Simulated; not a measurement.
# GeNH₂ (doublet): one geometry, many settings at a displaced geometry (v2)

What do other methods and options give for GeNH₂ (doublet) at this geometry, and how long do they take?

Method: the settings change from run to run; program: unnamed code, Gaussian basis.

20 further runs of the same task are left out: 7 that didn't finish, 13 set aside as unsound or not needed.

**1. The system**

The geometry is a PBE0/def2-TZVP stationary point (not a proven minimum) with its atoms shifted at random (size 0.100 Å). No spin-orbit coupling is included. The filled d shell of Ge may be among the frozen orbitals whatever the setting's name suggests; the logs give the count.

4 atoms, charge 0, spin multiplicity 2.

Atoms are counted from 1 here; the program's logs count them from 0.

Bond lengths: Ge1–N2 1.728 Å, Ge1–H3 1.516 Å, Ge1–H4 1.611 Å. Angles: N2–Ge1–H3 122.2°, N2–Ge1–H4 121.7°, H3–Ge1–H4 115.2°.

**2. CASSCF(1,10)/6-31G***

Contents of in.yaml:

```yaml
crystal:
  periodic: [false, false, false]
  atoms:
    - {symbol: Ge, position_ang: [0.027108, -0.000148, 0.252790]}
    - {symbol: N, position_ang: [-0.137766, 0.008226, -1.467616]}
    - {symbol: H, position_ang: [-0.061146, 1.268311, 1.079155]}
    - {symbol: H, position_ang: [0.021963, -1.371977, 1.097368]}
basis:
  gaussian: {orbitals: "6-31G*", fitting: {mean_field: def2-universal-jkfit}}
magnetization: {spin_polarized: false, initial_magnetization: 1}
correlation: {active_space: {window: {electrons: 1, orbitals: 10}, states: [{multiplicity: 2, weights: [0.5, 1, 1]}], root: 2}}
```

Launch:

```sh
> dft run in.yaml --threads 1 --pin off --events-out ev --progress --plain --max-ram 2393MiB
```

Output:

```text
Functional definition: HF
  name "HF"
  cite "Fock, Z. Phys. 61, 126 (1930) doi:10.1007/BF01340294"
  parent pbe
  exchange = exact_x
  correlation = 0
379 factors; integrals over basis functions are off by at most 9.7e-2 eV
mean field evaluation 1: about -57971.3323 eV, gradient 3.2e1 eV
mean field evaluation 2: about -57970.5477 eV, gradient 3.9e1 eV
mean field evaluation 4: about -57975.4192 eV, gradient 1.7e0 eV
mean field evaluation 8: about -57975.4375 eV, gradient 5.3e-4 eV
mean field evaluation 16: about -57974.2040 eV, gradient 5.0e-1 eV
mean field -57975.43749164 eV, -2130.5580306549 hartree, gradient 1.3e-6 eV, S^2 0.750000; 4 other end points of the search recorded, 0 dependent functions left out
reference -57975.43749164 eV, -2130.5580306549 hartree; 21, 20 occupied and 33, 34 virtual orbitals, 379 factors
state -57974.14251374 eV, -2130.5104410949 hartree
state -57971.95949362 eV, -2130.4302165850 hartree
state -57969.14958984 eV, -2130.3269545257 hartree
Total energy: -57969.14958984 eV, -2130.3269545257 hartree
```

Run time: 2 s. Hardware: 1 thread of Arm Neoverse V2, shared host.

From the report: 10 determinants; active occupations (of the averaged states) 0.40, 0.40, 0.20, 0.00, 0.00, 0.00, 0.00, 0.00, 0.00, 0.00.

**3. MRCISD+Q(relaxed)(11,7)/6-31G**

Contents of in.yaml:

```yaml
crystal:
  periodic: [false, false, false]
  atoms:
    - {symbol: Ge, position_ang: [0.027108, -0.000148, 0.252790]}
    - {symbol: N, position_ang: [-0.137766, 0.008226, -1.467616]}
    - {symbol: H, position_ang: [-0.061146, 1.268311, 1.079155]}
    - {symbol: H, position_ang: [0.021963, -1.371977, 1.097368]}
basis:
  gaussian: {orbitals: 6-31G}
magnetization: {spin_polarized: false, initial_magnetization: 1}
correlation: {method: fic_mrcisd_q_relaxed, electrons: outside_noble_gas, active_space: {window: {electrons: 11, orbitals: 7}, states: [{multiplicity: 2, weights: [1, 1, 1]}], root: 1}}
```

The command is unchanged.

Output (excerpt; [...] marks lines left out):

```text
Functional definition: HF
  name "HF"
  cite "Fock, Z. Phys. 61, 126 (1930) doi:10.1007/BF01340294"
  parent pbe
[...]
785 factors; integrals over basis functions are off by at most 4.2e-8 eV
[...]
mean field -57973.24085542 eV, -2130.4773057629 hartree, gradient 1.4e-6 eV, S^2 0.750000; 4 other end points of the search recorded, 0 dependent functions left out
reference -57973.24085542 eV, -2130.4773057629 hartree; 21, 20 occupied and 21, 22 virtual orbitals, 785 factors
state -57974.44644428 eV, -2130.5216103360 hartree
state -57972.46360224 eV, -2130.4487422350 hartree
state -57972.03111701 eV, -2130.4328486962 hartree
contracted CI cycle   1: correlation -0.00000000 eV, -0.0000000000 hartree, residual 1.47e1 eV
contracted CI cycle   2: correlation -3.33292379 eV, -0.1224826903 hartree, residual 4.12e0 eV
[...]
contracted CI cycle  14: correlation -3.96628309 eV, -0.1457582150 hartree, residual 2.10e-2 eV
contracted CI cycle  15: correlation -3.96634528 eV, -0.1457605006 hartree, residual 6.31e-2 eV
contracted CI cycle  16: correlation -3.96502225 eV, -0.1457118799 hartree, residual 4.39e-1 eV
contracted CI cycle  17: correlation -3.96600989 eV, -0.1457481753 hartree, residual 5.45e-2 eV
contracted CI cycle  18: correlation -3.96606506 eV, -0.1457502027 hartree, residual 1.93e-2 eV
contracted CI cycle  19: correlation -3.96607409 eV, -0.1457505344 hartree, residual 9.86e-3 eV
contracted CI cycle  20: correlation -3.96607611 eV, -0.1457506087 hartree, residual 5.16e-3 eV
contracted CI cycle  21: correlation -3.96607671 eV, -0.1457506307 hartree, residual 2.56e-3 eV
contracted CI cycle  22: correlation -3.96607685 eV, -0.1457506361 hartree, residual 1.13e-3 eV
state -57972.03111701 eV, -2130.4328486962 hartree; corrected -57976.39195582 eV, -2130.5931065664 hartree
Total energy: -57976.56422296 eV, -2130.5994372671 hartree
```

Run time: 4.5 s. Hardware: 1 thread of Arm Neoverse V2, shared host.

From the report: 147 determinants; active occupations (of the averaged states) 2.00, 2.00, 1.99, 1.66, 1.65, 1.53, 0.16.

**4. CCSD on UHF/cc-pVDZ**

Contents of in.yaml:

```yaml
crystal:
  periodic: [false, false, false]
  atoms:
    - {symbol: Ge, position_ang: [0.027108, -0.000148, 0.252790]}
    - {symbol: N, position_ang: [-0.137766, 0.008226, -1.467616]}
    - {symbol: H, position_ang: [-0.061146, 1.268311, 1.079155]}
    - {symbol: H, position_ang: [0.021963, -1.371977, 1.097368]}
basis:
  gaussian: {orbitals: cc-pVDZ}
magnetization: {spin_polarized: true, initial_magnetization: 1}
correlation: {method: ccsd, electrons: outside_noble_gas}
output: {forces: true}
```

Launched as before.

Output (excerpt; [...] marks lines left out):

```text
Functional definition: HF
  name "HF"
  cite "Fock, Z. Phys. 61, 126 (1930) doi:10.1007/BF01340294"
  parent pbe
[...]
549 factors; integrals over basis functions are off by at most 1.2e-3 eV
[...]
mean field -57983.29316186 eV, -2130.8467212105 hartree, gradient 2.8e-6 eV, S^2 1.384011; 12 other end points of the search recorded, 0 dependent functions left out
determinant -57983.29316186 eV, -2130.8467212105 hartree, with singles and doubles -57989.88539414 eV, -2131.0889812785 hartree
determinant -57982.65985987 eV, -2130.8234477918 hartree, with singles and doubles -57989.82920646 eV, -2131.0869164193 hartree
determinant -57981.42400863 eV, -2130.7780310964 hartree, with singles and doubles -57988.32121612 eV, -2131.0314987966 hartree
determinant -57981.07678068 eV, -2130.7652707046 hartree, with singles and doubles -57986.96626438 eV, -2130.9817052386 hartree
[...]
15 core orbitals not correlated: weight in the atoms' cores, before any rotation towards them, 0.994 or more for the frozen orbitals, at most 0.006 for the correlated occupied ones
reference -57983.29316186 eV, -2130.8467212105 hartree; 6, 5 occupied and 30, 31 virtual orbitals, 549 factors
second order -5.26227277 eV of doubles, -0.00000000 eV of singles
cycle   1  -6.62959357 eV  change    4.3e-7 eV  update   2.8e-6
[...]
cycle   4  -6.62959716 eV  change   -1.4e-6 eV  update   5.5e-7
[...]
Total energy: -57989.92275902 eV, -2131.0903544124 hartree
Atom 0 at     0.027108    -0.000148     0.252790 Å, force    -0.110839    -1.239762     1.506239 eV/Å
Atom 1 at    -0.137766     0.008226    -1.467616 Å, force    -0.034528    -0.001303    -1.213526 eV/Å
Atom 2 at    -0.061146     1.268311     1.079155 Å, force     0.063446     0.313099     0.247444 eV/Å
Atom 3 at     0.021963    -1.371977     1.097368 Å, force     0.081920     0.927966    -0.540157 eV/Å
Dipole moment:     0.057672     0.019942     0.575684 e Å
```

Run time: 12 s. Hardware: 1 thread of Arm Neoverse V2, shared host.

From the report: ⟨S²⟩ of the determinant 1.384 (pure doublet: 0.75); correlation -6.6296 eV; T1 0.076; largest double amplitude 0.12. The determinant is far from a pure spin state, so its energy mixes those of several spin states (harmless only where they are near-degenerate, as at dissociation).

**5. MP2 on ROHF/cc-pVDZ**

Edit in.yaml of step 4 so:

```diff
@@ -9,4 +9,3 @@
   gaussian: {orbitals: cc-pVDZ}
-magnetization: {spin_polarized: true, initial_magnetization: 1}
-correlation: {method: ccsd, electrons: outside_noble_gas}
-output: {forces: true}
+magnetization: {spin_polarized: false, initial_magnetization: 1}
+correlation: {method: mp2, electrons: outside_noble_gas}
```

Same command.

Output (excerpt; [...] marks lines left out):

```text
Functional definition: HF
  name "HF"
  cite "Fock, Z. Phys. 61, 126 (1930) doi:10.1007/BF01340294"
  parent pbe
[...]
549 factors; integrals over basis functions are off by at most 1.2e-3 eV
[...]
mean field -57982.59349565 eV, -2130.8210089518 hartree, gradient 3.3e-6 eV, S^2 0.750000; 4 other end points of the search recorded, 0 dependent functions left out
[...]
unrestricted determinant -57983.29316184 eV, -2130.8467212100 hartree, S^2 1.3841
15 core orbitals not correlated: weight in the atoms' cores, before any rotation towards them, 0.998 or more for the frozen orbitals, at most 0.003 for the correlated occupied ones
reference -57982.59349565 eV, -2130.8210089518 hartree; 6, 5 occupied and 30, 31 virtual orbitals, 549 factors
second order -6.43778523 eV of doubles, -0.07256214 eV of singles
Total energy: -57989.10384302 eV, -2131.0602598048 hartree
```

Wall time 1.3 s (1 thread of Arm Neoverse V2, shared host).

**6. BCCD on ROHF/cc-pVDZ**

Edit in.yaml of step 5 so:

```diff
@@ -10,2 +10,3 @@
 magnetization: {spin_polarized: false, initial_magnetization: 1}
-correlation: {method: mp2, electrons: outside_noble_gas}
+correlation: {method: bccd, electrons: valence}
+output: {forces: true}
```

Same command.

Output (excerpt; [...] marks lines left out):

```text
Functional definition: HF
  name "HF"
  cite "Fock, Z. Phys. 61, 126 (1930) doi:10.1007/BF01340294"
  parent pbe
[...]
549 factors; integrals over basis functions are off by at most 1.2e-3 eV
[...]
mean field -57982.59349565 eV, -2130.8210089518 hartree, gradient 3.3e-6 eV, S^2 0.750000; 7 other end points of the search recorded, 0 dependent functions left out
[...]
determinant -57982.59349565 eV, -2130.8210089518 hartree, with singles and doubles -57990.44065237 eV, -2131.1093866423 hartree
determinant -57981.36204044 eV, -2130.7757538076 hartree, with singles and doubles -57988.83243044 eV, -2131.0502855764 hartree
determinant -57980.16472465 eV, -2130.7317532637 hartree, with singles and doubles -57988.13086910 eV, -2131.0245036727 hartree
determinant -57979.33515111 eV, -2130.7012669986 hartree, with singles and doubles -57986.55789770 eV, -2130.9666980398 hartree
[...]
10 core orbitals not correlated: weight in the atoms' cores, before any rotation towards them, 1.000 or more for the frozen orbitals, at most 0.000 for the correlated occupied ones
reference -57982.59349565 eV, -2130.8210089518 hartree; 11, 10 occupied and 30, 31 virtual orbitals, 549 factors
second order -6.98197099 eV of doubles, -0.07277612 eV of singles
cycle   1  -7.80850314 eV  change    4.3e-2 eV  update   2.8e-2
[...]
cycle  17  -7.82728641 eV  change    4.2e-7 eV  update   4.9e-7
[...]
Total energy: -57990.42078206 eV, -2131.1086564217 hartree
Atom 0 at     0.027108    -0.000148     0.252790 Å, force    -0.134801    -1.213677     1.421629 eV/Å
Atom 1 at    -0.137766     0.008226    -1.467616 Å, force    -0.015394    -0.003266    -0.995676 eV/Å
Atom 2 at    -0.061146     1.268311     1.079155 Å, force     0.069112     0.216237     0.171757 eV/Å
Atom 3 at     0.021963    -1.371977     1.097368 Å, force     0.081083     1.000706    -0.597710 eV/Å
Dipole moment:     0.056929     0.019282     0.574129 e Å
```

Wall time 19 s (1 thread of Arm Neoverse V2, shared host).

From the report: correlation -7.8273 eV; largest double amplitude 0.15.

**7. HF/cc-pVDZ**

Edit in.yaml of step 6 so:

```diff
@@ -10,3 +10,3 @@
 magnetization: {spin_polarized: false, initial_magnetization: 1}
-correlation: {method: bccd, electrons: valence}
-output: {forces: true}
+hamiltonian: {xc: hf}
+output: {orbitals: {seedname: orbitals}}
```

The command is unchanged.

Output:

```text
Functional definition: HF
  name "HF"
  cite "Fock, Z. Phys. 61, 126 (1930) doi:10.1007/BF01340294"
  parent pbe
  exchange = exact_x
  correlation = 0
549 factors; integrals over basis functions are off by at most 1.2e-3 eV
mean field evaluation 1: about -57978.7652 eV, gradient 3.0e1 eV
mean field evaluation 2: about -57978.7677 eV, gradient 3.0e1 eV
mean field evaluation 4: about -57982.4949 eV, gradient 3.1e0 eV
mean field evaluation 8: about -57982.5923 eV, gradient 2.5e-1 eV
mean field evaluation 16: about -57982.1329 eV, gradient 3.1e0 eV
mean field evaluation 32: about -57982.1325 eV, gradient 3.1e0 eV
mean field evaluation 64: about -57982.5723 eV, gradient 1.5e0 eV
mean field -57982.59349565 eV, -2130.8210089518 hartree, gradient 1.7e-5 eV, S^2 0.750000; 0 other end points of the search recorded, 0 dependent functions left out
reference -57982.59349565 eV, -2130.8210089518 hartree; 21, 20 occupied and 30, 31 virtual orbitals, 549 factors
Total energy: -57982.59349565 eV, -2130.8210089518 hartree
```

It took 0.81 s on 1 thread of Arm Neoverse V2, shared host.

**8. BCCD on ROHF/cc-pVDZ**

Edit in.yaml of step 7 so:

```diff
@@ -10,3 +10,4 @@
 magnetization: {spin_polarized: false, initial_magnetization: 1}
-hamiltonian: {xc: hf}
-output: {orbitals: {seedname: orbitals}}
+correlation: {method: bccd, electrons: valence}
+scf: {lower_state_search: off}
+output: {forces: true}
```

The command is unchanged.

Output (excerpt; [...] marks lines left out):

```text
Functional definition: HF
  name "HF"
  cite "Fock, Z. Phys. 61, 126 (1930) doi:10.1007/BF01340294"
  parent pbe
[...]
549 factors; integrals over basis functions are off by at most 1.2e-3 eV
[...]
mean field -57982.59349565 eV, -2130.8210089518 hartree, gradient 3.3e-6 eV, S^2 0.750000; 0 other end points of the search recorded, 0 dependent functions left out
10 core orbitals not correlated: weight in the atoms' cores, before any rotation towards them, 1.000 or more for the frozen orbitals, at most 0.000 for the correlated occupied ones
reference -57982.59349565 eV, -2130.8210089518 hartree; 11, 10 occupied and 30, 31 virtual orbitals, 549 factors
second order -6.98197099 eV of doubles, -0.07277612 eV of singles
cycle   1  -7.38421512 eV  change   -3.3e-1 eV  update   1.1e-1
[...]
cycle  21  -7.82728657 eV  change    3.8e-7 eV  update   4.5e-7
[...]
Total energy: -57990.42078222 eV, -2131.1086564278 hartree
Atom 0 at     0.027108    -0.000148     0.252790 Å, force    -0.134801    -1.213677     1.421629 eV/Å
Atom 1 at    -0.137766     0.008226    -1.467616 Å, force    -0.015395    -0.003266    -0.995676 eV/Å
Atom 2 at    -0.061146     1.268311     1.079155 Å, force     0.069112     0.216237     0.171757 eV/Å
Atom 3 at     0.021963    -1.371977     1.097368 Å, force     0.081083     1.000706    -0.597710 eV/Å
Dipole moment:     0.056929     0.019282     0.574129 e Å
Checks for a lower state left out: starts, cluster_reference, orbital_swaps, neighbouring_geometries, increment
```

It took 10 s on 1 thread of Arm Neoverse V2, shared host.

From the report: correlation -7.8273 eV; largest double amplitude 0.15.

**9. CCSDT/cc-pVDZ**

Contents of in.yaml:

```yaml
crystal:
  periodic: [false, false, false]
  atoms:
    - {symbol: Ge, position_ang: [0.027108, -0.000148, 0.252790]}
    - {symbol: N, position_ang: [-0.137766, 0.008226, -1.467616]}
    - {symbol: H, position_ang: [-0.061146, 1.268311, 1.079155]}
    - {symbol: H, position_ang: [0.021963, -1.371977, 1.097368]}
basis:
  gaussian: {orbitals: cc-pVDZ, point_charges: [{charge: 1.00, position_ang: [3.176, -0.644, 0.543]}]}
magnetization: {spin_polarized: true, initial_magnetization: 1}
hamiltonian: {xc: {name: r2SCAN}}
correlation: {method: ccsdt, electrons: outside_noble_gas}
accuracy: high
scf: {lower_state_search: light}
```

The command is unchanged.

Output (excerpt; [...] marks lines left out):

```text
Functional definition: r2SCAN
  name "r2SCAN"
  cite "Furness, Kaplan, Ning, Perdew & Sun, J. Phys. Chem. Lett. 11, 8208 (2020) doi:10.1021/acs.jpclett.0c02405"
  cite "Furness, Kaplan, Ning, Perdew & Sun, J. Phys. Chem. Lett. 11, 9248 (2020) doi:10.1021/acs.jpclett.0c03077"
  parent r2scan
[...]
1081 factors; integrals over basis functions are off by at most 4.5e-9 eV
[...]
mean field -58035.19744255 eV, -2132.7541683440 hartree, gradient 9.1e-8 eV, S^2 0.899333; 3 other end points of the search recorded, 0 dependent functions left out
15 core orbitals not correlated: weight in the atoms' cores, before any rotation towards them, 0.995 or more for the frozen orbitals, at most 0.004 for the correlated occupied ones
reference -57982.14935309 eV, -2130.8046870136 hartree; 6, 5 occupied and 30, 31 virtual orbitals, 1081 factors
second order -6.75288074 eV of doubles, -0.42857147 eV of singles
cycle   1  -6.99166227 eV  change    1.9e-1 eV  update   1.2e-1
[...]
cycle  38  -7.87252650 eV  change  -5.7e-10 eV  update   1.2e-9
Total energy: -57990.02187959 eV, -2131.0939970262 hartree
```

It took 56 s on 1 thread of Arm Neoverse V2, shared host; peak memory 0.38 GiB.

From the report: ⟨S²⟩ of the determinant 0.899 (pure doublet: 0.75); correlation -7.8725 eV; T1 0.026; largest double amplitude 0.21. The orbitals are Kohn-Sham ones, so correlation energy and T1 don't compare with those on Hartree-Fock orbitals.

**10. CCSDT/cc-pVDZ**

Contents of in.yaml:

```yaml
crystal:
  periodic: [false, false, false]
  atoms:
    - {symbol: Ge, position_ang: [0.027108, -0.000148, 0.252790]}
    - {symbol: N, position_ang: [-0.137766, 0.008226, -1.467616]}
    - {symbol: H, position_ang: [-0.061146, 1.268311, 1.079155]}
    - {symbol: H, position_ang: [0.021963, -1.371977, 1.097368]}
basis:
  gaussian: {orbitals: cc-pVDZ, fitting: {mean_field: def2-universal-jkfit}}
magnetization: {spin_polarized: true, initial_magnetization: 1}
hamiltonian: {xc: {name: PBE}}
correlation: {method: ccsdt, electrons: outside_noble_gas, diis_vectors: 4}
scf: {lower_state_search: off}
output: {forces: true}
```

Same command.

Output (excerpt; [...] marks lines left out):

```text
Functional definition: PBE
  name "PBE"
  cite "Perdew, Burke & Ernzerhof, Phys. Rev. Lett. 77, 3865 (1996) doi:10.1103/PhysRevLett.77.3865"
  parent pbe
[...]
379 factors; integrals over basis functions are off by at most 4.1e-1 eV
[...]
mean field -58025.95030143 eV, -2132.4143421760 hartree, gradient 8.2e-6 eV, S^2 0.774055; 0 other end points of the search recorded, 0 dependent functions left out
15 core orbitals not correlated: weight in the atoms' cores, before any rotation towards them, 0.996 or more for the frozen orbitals, at most 0.003 for the correlated occupied ones
reference -57981.75868637 eV, -2130.7903302764 hartree; 6, 5 occupied and 30, 31 virtual orbitals, 379 factors
second order -7.14464785 eV of doubles, -0.54926453 eV of singles
cycle   1  -7.26423908 eV  change    4.2e-1 eV  update   1.4e-1
[...]
cycle  32  -8.18890107 eV  change   -3.3e-7 eV  update   1.9e-7
[...]
Total energy: -57989.94758743 eV, -2131.0912668399 hartree
Atom 0 at     0.027108    -0.000148     0.252790 Å, force    -0.053860    -1.233265     1.785433 eV/Å
Atom 1 at    -0.137766     0.008226    -1.467616 Å, force    -0.074537     0.000584    -1.564755 eV/Å
Atom 2 at    -0.061146     1.268311     1.079155 Å, force     0.052855     0.370246     0.281680 eV/Å
Atom 3 at     0.021963    -1.371977     1.097368 Å, force     0.075542     0.862435    -0.502358 eV/Å
Dipole moment:     0.054340     0.019884     0.550740 e Å
Checks for a lower state left out: starts, cluster_reference, orbital_swaps, neighbouring_geometries, increment
```

Run time: 1.8 min. Hardware: 1 thread of Arm Neoverse V2, shared host; peak memory 1 GiB.

From the report: ⟨S²⟩ of the determinant 0.774 (pure doublet: 0.75); correlation -8.1889 eV; T1 0.023; largest double amplitude 0.18. The orbitals are Kohn-Sham ones, so correlation energy and T1 don't compare with those on Hartree-Fock orbitals.

**11. The runs in one table**

Where basis and cores are those of an earlier RCCSDT(Q)/cc-pVDZ run (-57990.2897 eV), and the state is the same kind, the miss against it is given.

```tsv
level	correlated	functions	energy (eV)	from RCCSDT(Q) (meV)	time
CASSCF(1,10)/6-31G* (excited root 2 of an average)		54	-57969.1496		2 s
MRCISD+Q(relaxed)(11,7)/6-31G (excited root 1 of an average)	outside noble gas	42	-57976.5642		4.5 s
CCSD on UHF/cc-pVDZ	outside noble gas	51	-57989.9228	367.0	12 s
MP2 on ROHF/cc-pVDZ	outside noble gas	51	-57989.1038	1185.9	1.3 s
BCCD on ROHF/cc-pVDZ	valence	51	-57990.4208		19 s
HF/cc-pVDZ		51	-57982.5935	7696.2	0.81 s
BCCD on ROHF/cc-pVDZ	valence	51	-57990.4208		10 s
CCSDT/cc-pVDZ (beside a point charge, on r2SCAN orbitals)	outside noble gas	51	-57990.0219		56 s
CCSDT/cc-pVDZ (on PBE orbitals)	outside noble gas	51	-57989.9476	342.1	1.8 min
```

**12. Summary of results**

```
quantity                                     value
    runs                                         9
quickest                        HF/cc-pVDZ, 0.81 s
 slowest  CCSDT/cc-pVDZ (on PBE orbitals), 1.8 min
```

Total energies in different bases, with other cores or another treatment of relativity can't be set against each other. CCSDT/cc-pVDZ (on PBE orbitals) took 136 times as long as HF/cc-pVDZ; the jobs differ in more than the method. Among the correlated runs with a miss given, it spans +342 to +1186 meV. Hartree-Fock, CASSCF and CASCI lack dynamic correlation by design. Cores frozen from Kohn-Sham orbitals shift the total energy.
